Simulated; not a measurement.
# EuAgSeF (P4/nmm): melt, quench and glass, part 3 of 4

What does a liquid and a glass of the formula of EuAgSeF (P4/nmm) look like? Random packing, a short run at 2530 K, a quench and a relaxation.

DFT PBEsol, scalar-relativistic, plane waves, PAW. The steps go on from the part before.

### Step 13. Relaxing the quenched cell, volume free

Input file input.yaml:

```yaml
crystal:
  lattice:
    - [6.8717303596, 0.0, 0.0]
    - [0.0, 6.8717303596, 0.0]
    - [0.0, 0.0, 6.8717303596]
  atoms:
    - { symbol: Ag, position: [0.1469289068, 0.0400449532, 0.7085710784] }
    - { symbol: Ag, position: [0.0707776545, 0.6998810343, 0.8498346876] }
    - { symbol: Ag, position: [0.4715058623, 0.2341460965, 0.9418683331] }
    - { symbol: Ag, position: [0.306926011, 0.1394977673, 0.3819008788] }
    - { symbol: Eu, position: [0.8160331803, 0.9022949597, 0.1545504257], spin: 7.29 }
    - { symbol: Eu, position: [0.8645033265, 0.3665513521, 0.4613840781], spin: 7.29 }
    - { symbol: Eu, position: [0.2901544607, 0.5885911403, 0.2710672479], spin: 7.29 }
    - { symbol: Eu, position: [0.508223675, 0.6930051336, 0.7673951255], spin: 7.29 }
    - { symbol: F, position: [0.9443957621, 0.6597504003, 0.3411209707] }
    - { symbol: F, position: [0.5927570542, 0.5907935696, 0.4369157193] }
    - { symbol: F, position: [0.5060878113, 0.7809306501, 0.0914454102] }
    - { symbol: F, position: [0.7030322368, 0.1578176551, 0.2828458386] }
    - { symbol: Se, position: [0.8104807876, 0.4749331965, 0.9569873718] }
    - { symbol: Se, position: [0.7343017355, 0.0409915748, 0.7154996347] }
    - { symbol: Se, position: [0.1161866239, 0.1800865243, 0.0934109705] }
    - { symbol: Se, position: [0.2168372164, 0.4085401354, 0.671663878] }
basis:
  ecutwfc: 420
kpoints:
  mp_grid: { grid: [1, 1, 1] }
hamiltonian:
  xc: pbesol
scf:
  occupations: { method: gaussian, width: 0.05 }
  lower_state_search: "off"
output:
  forces: true
  stress: true
  eigenvalues: true
  populations: true
  hubbard: { sites: [{ species: Eu, l: f }] }
magnetization:
  spin_polarized: true
relax:
  adjacent_minimum: "off"
  f_tol: 0.05
  max_steps: 45
  cell: { stress_tol: 0.3, fix: [shape] }
```

On the command line:

```console
> dft run input.yaml --threads 8 --pin off --max-ram 14336MiB --backend cpu --events-out ev --progress --plain --runs-dir out
```

The program printed (excerpt; [...] marks lines left out):

```text
Warning: RAYON_NUM_THREADS=8 ignored (pool sized by the plan → 8); use --threads N
Eu: projections on atomic orbitals take those of the free atom [Kr 4d10] 4f7 5s2 5p6 5d0 6s2, of charge +0.00 (hamiltonian.pseudopotentials.projection_atoms); the dataset's partial waves leave at most 1.0e-3 of an orbital's norm unspanned inside its sphere
[...]
Pseudopotentials: kind: paw
Pseudopotential: Ag, paw, valence charge 19, recommended cutoff 420 eV (normal), Ag.paw
[...]
spin-set hold released at iteration 16 (site moments' squared step at or under half its running peak, from the soft ceiling on): the magnetisation degrees of freedom join the quasi-Newton model from the next iteration; the mixer history was flushed
[...]
SCF iter  33: F=—  HF=-89660.861238 eV  |F-HF|=—  |Δ(HF+E_count)|=   4.25e-5  Δρ=6.45e-4 (↑6.45e-4 ↓1.03e-4)  dr2=2.55e-3  dr2_m=2.95e-4  M=26.000 μB ∫|m|=27.550 μB  β_m=0.08  ethr=8.71e-7  ⟨swp⟩=1.5  Hψ=289  notcnv=0  defer=42
```

### Step 14. The output, continued: the quenched cell relaxed, volume free

The log, continued (excerpt; [...] marks lines left out):

```text
SCF iter  34: F=—  HF=-89660.861125 eV  |F-HF|=—  |Δ(HF+E_count)|=   1.13e-4  Δρ=2.73e-4 (↑2.73e-4 ↓6.42e-5)  dr2=6.94e-4  dr2_m=5.33e-5  M=26.000 μB ∫|m|=27.551 μB  β_m=0.09  ethr=8.71e-7  ⟨swp⟩=1.0  Hψ=278  notcnv=0  defer=42
[...]
relax step  29: F+E_penalty+E_count = -89663.93898761 eV  Δ(F+E_penalty+E_count) = -1.993e-2 eV  max|allowed force component| = 1.473e-1 eV/Å  Δτ_max = 0.0756 Å  P = +0.110 GPa  Ω = 348.680 Å³  energy of the carried Pulay correction = -2.876e-2 eV  fix = [alpha, beta, gamma, b/a, c/a]  [...]
```

### Step 15. More of the same log: the quenched cell relaxed, volume free

Output, continued:

```text
relax step  30: F+E_penalty+E_count = -89663.94882270 eV  Δ(F+E_penalty+E_count) = -9.835e-3 eV  max|allowed force component| = 9.579e-2 eV/Å  Δτ_max = 0.0710 Å  P = +0.091 GPa  Ω = 348.468 Å³  energy of the carried Pulay correction = -2.851e-2 eV  fix = [alpha, beta, gamma, b/a, c/a]  reactions: b/a -0.420, c/a +0.332 GPa; alpha +0.327, beta -1.123, gamma -0.284 GPa/rad  (38 SCF iters, dr2 threshold 1.36e-6 eV, accepted)
relax step  31: F+E_penalty+E_count = -89663.95486338 eV  Δ(F+E_penalty+E_count) = -6.041e-3 eV  max|allowed force component| = 9.490e-2 eV/Å  Δτ_max = 0.1079 Å  P = -0.034 GPa  Ω = 349.915 Å³  energy of the carried Pulay correction = -3.017e-2 eV  fix = [alpha, beta, gamma, b/a, c/a]  reactions: b/a -0.564, c/a +0.340 GPa; alpha +0.411, beta -1.178, gamma -0.341 GPa/rad  (40 SCF iters, dr2 threshold 5.74e-7 eV, accepted)
relax step  32: F+E_penalty+E_count = -89663.94384987 eV  Δ(F+E_penalty+E_count) = +1.101e-2 eV  max|allowed force component| = 1.588e-1 eV/Å  Δτ_max = 0.1164 Å  P = -0.008 GPa  Ω = 352.450 Å³  energy of the carried Pulay correction = -3.305e-2 eV  fix = [alpha, beta, gamma, b/a, c/a]  (40 SCF iters, dr2 threshold 5.63e-7 eV, rejected (line search))
relax step  33: F+E_penalty+E_count = -89663.95991769 eV  Δ(F+E_penalty+E_count) = -5.054e-3 eV  max|allowed force component| = 2.404e-2 eV/Å  Δτ_max = 0.0557 Å  P = -0.021 GPa  Ω = 350.538 Å³  energy of the carried Pulay correction = -3.088e-2 eV  fix = [alpha, beta, gamma, b/a, c/a]  reactions: b/a -0.586, c/a +0.319 GPa; alpha +0.375, beta -1.222, gamma -0.320 GPa/rad  (45 SCF iters, accepted)
relax step  34: F+E_penalty+E_count = -89663.96128965 eV  Δ(F+E_penalty+E_count) = -1.372e-3 eV  max|allowed force component| = 2.915e-2 eV/Å  Δτ_max = 0.0573 Å  P = -0.005 GPa  Ω = 351.469 Å³  energy of the carried Pulay correction = -3.194e-2 eV  fix = [alpha, beta, gamma, b/a, c/a]  reactions: b/a -0.696, c/a +0.290 GPa; alpha +0.391, beta -1.267, gamma -0.356 GPa/rad  (39 SCF iters, accepted)
relax step  35: F+E_penalty+E_count = -89663.96304753 eV  Δ(F+E_penalty+E_count) = -1.758e-3 eV  max|allowed force component| = 5.127e-2 eV/Å  Δτ_max = 0.0833 Å  P = -0.020 GPa  Ω = 352.746 Å³  energy of the carried Pulay correction = -3.339e-2 eV  fix = [alpha, beta, gamma, b/a, c/a]  reactions: b/a -0.821, c/a +0.290 GPa; alpha +0.396, beta -1.339, gamma -0.394 GPa/rad  (36 SCF iters, accepted)
relax step  36: F+E_penalty+E_count = -89663.96301014 eV  Δ(F+E_penalty+E_count) = +3.739e-5 eV  max|allowed force component| = 6.098e-2 eV/Å  Δτ_max = 0.1953 Å  P = -0.127 GPa  Ω = 355.425 Å³  energy of the carried Pulay correction = -3.641e-2 eV  fix = [alpha, beta, gamma, b/a, c/a]  reactions: b/a -1.004, c/a +0.319 GPa; alpha +0.454, beta -1.436, gamma -0.508 GPa/rad  (47 SCF iters, dr2 threshold 1.64e-7 eV, accepted)
relax step  37: F+E_penalty+E_count = -89663.96932379 eV  Δ(F+E_penalty+E_count) = -6.314e-3 eV  max|allowed force component| = 4.573e-2 eV/Å  Δτ_max = 0.0558 Å  P = +0.034 GPa  Ω = 353.810 Å³  energy of the carried Pulay correction = -3.459e-2 eV  fix = [alpha, beta, gamma, b/a, c/a]  reactions: b/a -0.932, c/a +0.296 GPa; alpha +0.412, beta -1.471, gamma -0.400 GPa/rad  (34 SCF iters, dr2 threshold 2.32e-7 eV, accepted)
relax step  38: F+E_penalty+E_count = -89664.02382085 eV  Δ(F+E_penalty+E_count) = -5.450e-2 eV  max|allowed force component| = 4.590e-2 eV/Å  Δτ_max = 0.0000 Å  P = +0.265 GPa  Ω = 353.810 Å³  fix = [alpha, beta, gamma, b/a, c/a]  reactions: b/a -0.934, c/a +0.297 GPa; alpha +0.413, beta -1.472, gamma -0.408 GPa/rad  stress off target by 2.65e-1 GPa on what of the cell is left free  SCF on the basis re-selected at this cell (its energy is not comparable with the rows above)  (19 SCF iters)
basis re-selected at this cell: Δ(F+E_penalty+E_count) = -5.450e-2 eV, ΔP = +0.232 GPa vs the last step (what re-selecting the basis moved, of the pressure what is left beyond the Pulay correction that the steps carried, after the strain that the cell walked since its last selection, with what the two solves' SCF thresholds leave and, on support functions, any second-order correction that the steps lacked; it is no measure of the basis error at this ecutwfc). This SCF's stress stands 2.65e-1 GPa from its target on what of the cell is left free (relax.cell.stress_tol is 3.00e-1 GPa) and its largest allowed force component is 4.59e-2 eV/Å (relax.f_tol is 5.00e-2 eV/Å): within both
SCF converged after 19 iterations
Magnetization: 26.0000 μB (131.0000 up, 105.0000 down)
Absolute magnetization: 27.1553 μB (∫|ρ↑−ρ↓|, with the PAW one-centre terms)
Spin contamination: 0.3203 ħ² per cell (⟨S²⟩ above its minimum at these occupations)
Per-site moments (μB) at R_I (Å): [(-0.012905386711602665, 1.0589666291022697), (-0.013673275102752255, 1.0660629144968694), (-0.03543868094378488, 1.0483183422766824), (-0.007778677532848057, 1.0815136556642821), (6.302617067021979, 0.9271182126160427), (6.368261019819096, 0.9591457823919974), (6.307245609906471, 0.947699145640904), (6.332288921478148, 0.9707276071247497), (-0.01069814828385644, 0.9461784970103831), (-0.01670791661394164, 0.947699145640904), (-0.009590408133164264, 0.9542554582582273), (-0.019670805432900722, 0.9271182126160427), (-0.10682083423773499, 1.0483183422766824), (-0.046762059357208126, 1.0512644461945975), (-0.06771882301371808, 1.0815136556642821), (-0.08918479469801747, 1.0589666291022697)]
Free energy (F): -89664.023821 eV
Harris-Foulkes:  -89664.023821 eV  (|F-HF|=2.59e-9)
Internal energy: -89663.994936 eV  (E = F + TS)
E sigma→0 (E₀):  -89664.009378 eV
Entropy (-TS):   -0.028885 eV (-1.805 meV/atom)
Fermi energy:    9.591103 eV
--- Per-component energies (eV) ---
  E_band       = -3017.772012
  E_kinetic    = 4843.902563
  E_local      = -33065.261385  (includes V_loc(G=0)·N_el)
  E_nonlocal   = 109.482243
  E_hartree    = 14777.483477
  E_xc         = -2180.775169
  E_vxc        = -2563.269712  (∫ρ·V_xc dr)
  E_paw        = -48708.580935  (= ΣΔE_a)
  E_vpaw       = -1897.599387  (= ΣTr[D̂ρ^β])
  E_aug_tail   = 0.006865  (compensation charges beyond the density's cutoff)
  E_ewald      = -25448.094449
  E_core_change = 7.841853  (= ΣΔE_core)
  E_smearing   = -0.028885  (= −TS)
  E_closure    = 0.000000  (closes the sum)
  Σ components = -89664.023821   (vs F -89664.023821, Δ=0.00e0)
--- Forces (eV/Å), atoms counted from 1 ---
  atom   1  Ag    -0.01213368    -0.01678869     0.01766400
  atom   2  Ag     0.04589965     0.02391205    -0.00116931
  atom   3  Ag    -0.01208036    -0.00837783     0.01268889
  atom   4  Ag    -0.01030313    -0.02684628    -0.00992329
  atom   5  Eu     0.01201694     0.02667520    -0.00749688
  atom   6  Eu    -0.00599588     0.00349264    -0.00767086
  atom   7  Eu    -0.00696937    -0.00915858    -0.01473520
  atom   8  Eu    -0.00098429     0.00497483     0.00738884
  atom   9  F     -0.01059997    -0.00405011    -0.01837840
  atom  10  F      0.02603016    -0.02508548    -0.00186051
  atom  11  F      0.00835968    -0.00667686     0.00252071
  atom  12  F     -0.00260002     0.00656265     0.00060493
  atom  13  Se     0.00986252     0.00421825     0.00630165
  atom  14  Se    -0.01404233    -0.00679194    -0.00344067
  atom  15  Se    -0.00798973     0.03170313    -0.00231191
  atom  16  Se    -0.01845655     0.00223235     0.01986872
  max |Σ_I F_I| component: 5.07e-5 eV/Å
--- Stress (GPa, compression-positive) ---
        0.902735       0.407638       1.472064
        0.407638      -0.668574      -0.413042
        1.472064      -0.413042       0.562307
  P = ⅓ Tr σ = 0.2655 GPa (2.655 kbar)
--- Band table (eV) ---
  k-point 0 ↑: bands = ["-81.4314", "-81.3915", "-81.3091", "-81.2244", "-44.9811", "-44.9588", "-44.9540", "-44.9346", "-44.9267", "-44.8911", "-44.8570", "-44.8361", "-44.7885", "-44.7469", "-44.7187", "-44.6833", "-37.4082", "-37.3975", "-37.3467", "-37.3435", "-37.3281", "-37.2796", "-37.2785", "-37.2747", "-37.2039", "-37.1970", "-37.1088", "-37.0824", "-37.0641", "-37.0519", "-37.0473", "-37.0364", "-37.0006", "-36.9948", "-36.9631", "-36.9610", "-31.4276", "-31.4164", "-31.3784", "-31.3359", "-14.7275", "-14.3594", "-14.1926", "-13.6268", "-10.2953", "-10.1826", "-10.1548", "-10.1208", "-10.1157", "-10.0913", "-10.0376", "-10.0267", "-9.9833", "-9.7674", "-9.5475", "-9.3503", "-2.7930", "-2.5018", "-2.4079", "-2.2210", "3.2822", "3.6057", "3.6887", "3.8758", "4.0099", "4.1607", "4.2136", "4.3769", "4.5786", "4.6179", "4.6561", "4.7540", "4.9197", "4.9545", "5.0670", "5.1681", "5.2579", "5.3578", "5.4280", "5.5151", "5.5587", "5.7054", "5.7998", "5.8686", "6.1562", "6.2412", "6.2848", "6.4733", "6.4995", "6.5636", "6.6853", "6.7408", "6.9193", "7.0031", "7.1918", "7.4408", "7.7324", "7.7861", "7.9230", "8.0078", "8.2904", "8.3491", "8.4914", "8.7211", "8.8624", "9.2190", "9.2353", "9.2727", "9.2846", "9.3032", "9.3162", "9.3290", "9.3345", "9.3501", "9.3531", "9.3698", "9.3807", "9.3961", "9.4008", "9.4107", "9.4134", "9.4223", "9.4428", "9.4503", "9.4557", "9.4683", "9.4790", "9.4832", "9.5195", "9.5417", "9.5592", "9.6108", "9.7270", "11.4596", "11.7595", "12.0581", "12.7953", "12.8796", "13.1067", "13.3694", "13.3866", "13.6195", "13.8625", "13.8888", "14.0411", "14.1890", "14.2564", "14.3893", "14.4964", "14.5843", "14.7085", "14.8275", "15.2760", "15.3119", "15.4621", "15.6261", "15.9164", "16.0691", "16.1065", "16.4832"]
[... 1 line left out ...]
--- Relaxed structure (37 steps of the walk, 34 accepted, 1 SCFs on fresh bases) ---
  F+E_penalty+E_count = -89664.02382085 eV   max|allowed force component| = 4.590e-2 eV/Å   (the final SCF, on the basis selected at the relaxed cell)
  cell:  # Å, volume = 353.8103 Å³
    - [7.072780330844034, -5.444152642404353e-112, 1.0041865425990835e-111]
    - [-5.444152642404353e-112, 7.072780330844034, -1.135829104059494e-111]
    - [1.0041865425990835e-111, -1.135829104059494e-111, 7.072780330844034]
  atoms:
    - { symbol: Ag, position: [0.15073001392934643, 0.2202428862922892, 0.79776157575278] }
    - { symbol: Ag, position: [0.04421569517825429, 0.9150363826871402, 0.6200060262854287] }
    - { symbol: Ag, position: [0.5063530063186896, 0.21261438116889644, 0.9466119503485099] }
    - { symbol: Ag, position: [0.3690742431466988, 0.08586899007338077, 0.5100820175970194] }
    - { symbol: Eu, position: [0.9651959212015103, 0.8335408882156533, 0.05306836841795435] }
    - { symbol: Eu, position: [0.8593272260994463, 0.3185140520358327, 0.4033338684246862] }
    - { symbol: Eu, position: [0.3443735638030208, 0.5328262485734594, 0.296177069099603] }
    - { symbol: Eu, position: [0.4651790687969414, 0.6876364358605069, 0.7805406675767048] }
    - { symbol: F, position: [1.020754758480616, 0.6033046951642365, 0.2746102704942293] }
    - { symbol: F, position: [0.5796179430272199, 0.5157046700361295, 0.519518906506572] }
    - { symbol: F, position: [0.28986037145943727, 0.7487667237497682, 0.05664075596378397] }
    - { symbol: F, position: [0.8165000427575698, 0.027837342843709083, 0.2558489424027546] }
    - { symbol: Se, position: [0.6845479904289782, 0.5038607700867921, 1.0585564284962183] }
    - { symbol: Se, position: [0.683769400812612, 0.02375414657773041, 0.6962294261040637] }
    - { symbol: Se, position: [0.218503905655442, 0.16995555107232424, 0.18194555422004965] }
    - { symbol: Se, position: [0.10112915380421739, 0.5583919786621523, 0.675529821209642] }
--- Löwdin populations: 16 sites ---
  site symbol       q [e]    m [muB]
     0     Ag     18.7162    -0.0114
     1     Ag     18.6308    -0.0155
     2     Ag     18.3906    -0.0282
     3     Ag     18.5995    -0.0087
     4     Eu     16.4190     6.6222
     5     Eu     16.4713     6.6536
     6     Eu     16.5179     6.6228
     7     Eu     16.7000     6.6438
     8      F      7.3862    -0.0032
     9      F      7.3657    -0.0130
    10      F      7.3582    -0.0030
    11      F      7.4132    -0.0148
    12     Se     16.2425    -0.1803
    13     Se     16.4561    -0.0772
    14     Se     16.3884    -0.1077
    15     Se     16.3648    -0.1469
  spilling = 0.002456 (of n_electrons = 236.000000)
--- Occupation matrices: 4 shells (Löwdin-built; ε = 2.00e-2, provisional) ---
  Eu4 f_4F: site group C1 (1)
  Eu4 f_4F up     Tr n = 6.5996  λ = 0.754 0.883 0.980 0.993 0.996 0.997 0.997  [yz2 0.36 A(1.00) | y(3x2-y2) 0.28 A(1.00) | 5× z3 0.18 A(1.00)]
  Eu4 f_4F dn     Tr n = 0.0629  λ = 0.004 0.005 0.006 0.008 0.008 0.013 0.018  [7× z3 0.14 A(1.00)]
  Eu5 f_4F: site group C1 (1)
  Eu5 f_4F up     Tr n = 6.6245  λ = 0.848 0.859 0.930 0.994 0.997 0.998 0.998  [2× z3 0.42 A(1.00) | xyz 0.36 A(1.00) | 4× yz2 0.24 A(1.00)]
  Eu5 f_4F dn     Tr n = 0.0512  λ = 0.004 0.004 0.006 0.007 0.007 0.009 0.015  [7× z3 0.14 A(1.00)]
  Eu6 f_4F: site group C1 (1)
  Eu6 f_4F up     Tr n = 6.5919  λ = 0.778 0.890 0.941 0.993 0.996 0.997 0.997  [z(x2-y2) 0.69 A(1.00) | y(3x2-y2) 0.55 A(1.00) | x(x2-3y2) 0.41 A(1.00) | 4× xyz 0.24 A(1.00)]
  Eu6 f_4F dn     Tr n = 0.0678  λ = 0.005 0.006 0.007 0.009 0.011 0.013 0.017  [7× z3 0.14 A(1.00)]
  Eu7 f_4F: site group C1 (1)
  Eu7 f_4F up     Tr n = 6.5891  λ = 0.709 0.903 0.989 0.996 0.996 0.997 0.998  [xyz 0.48 A(1.00) | x(x2-3y2) 0.51 A(1.00) | 5× z(x2-y2) 0.20 A(1.00)]
  Eu7 f_4F dn     Tr n = 0.0586  λ = 0.002 0.004 0.007 0.008 0.009 0.011 0.017  [7× z3 0.14 A(1.00)]
  Tr n, λ and their labels are of the run-group-symmetrised matrices; stabiliser: 1 of 2 elements of G0×{1,Θ} (closed), max defect 8.4e-16 at τ = 4.2e-3
```

It took 3.6 min on 8 threads of Arm Neoverse V1, shared host; peak memory 0.76 GiB.

The steps of the relaxation, one in 2:

```tsv
step	energy from step 1 (eV/cell)	largest force component (eV/Å)	pressure (GPa)	volume (Å³)
1	0.0000	1.2558	4.27	324.49
3	-1.4198	0.5111	0.09	339.26
5	-1.9446	0.3134	-0.12	335.30
7	-2.1198	0.1732	0.27	335.29
9	-2.2143	0.3048	0.03	341.06
11	-2.2786	0.1711	-0.10	342.86
13	-2.3273	0.1036	0.06	340.98
15	-2.3620	0.1660	-0.06	345.17
17	-2.5238	0.3238	-0.07	348.74
19	-2.7732	0.4179	-0.15	350.30
21x	-2.9097	0.9932	0.69	347.73
23	-3.0309	0.1228	-0.02	348.33
25	-3.0386	0.0671	0.05	348.11
27	-3.0552	0.0858	-0.04	348.75
29	-3.0780	0.1473	0.11	348.68
31	-3.0939	0.0949	-0.03	349.91
33	-3.0989	0.0240	-0.02	350.54
35	-3.1020	0.0513	-0.02	352.75
37	-3.1083	0.0457	0.03	353.81
38	-3.1628	0.0459	0.27	353.81
```

Step 1 is the start. Step 38 repeats the geometry before on a plane-wave basis chosen anew for that cell, so the energy can jump there without any move; the table keeps such jumps. 3 steps were tried and not accepted (21, 24, 32; marked x where the table lists them).

| input's cell | before | after | change |
| --- | --- | --- | --- |
| a (Å) | 6.872 | 7.073 | +2.9 % |
| b (Å) | 6.872 | 7.073 | +2.9 % |
| c (Å) | 6.872 | 7.073 | +2.9 % |
| volume (Å³/atom) | 20.28 | 22.11 | +9.0 % |

The atom that moved most is Ag2, by 2.23 Å, apart from the change of the cell.

[end of part 3 of 4]
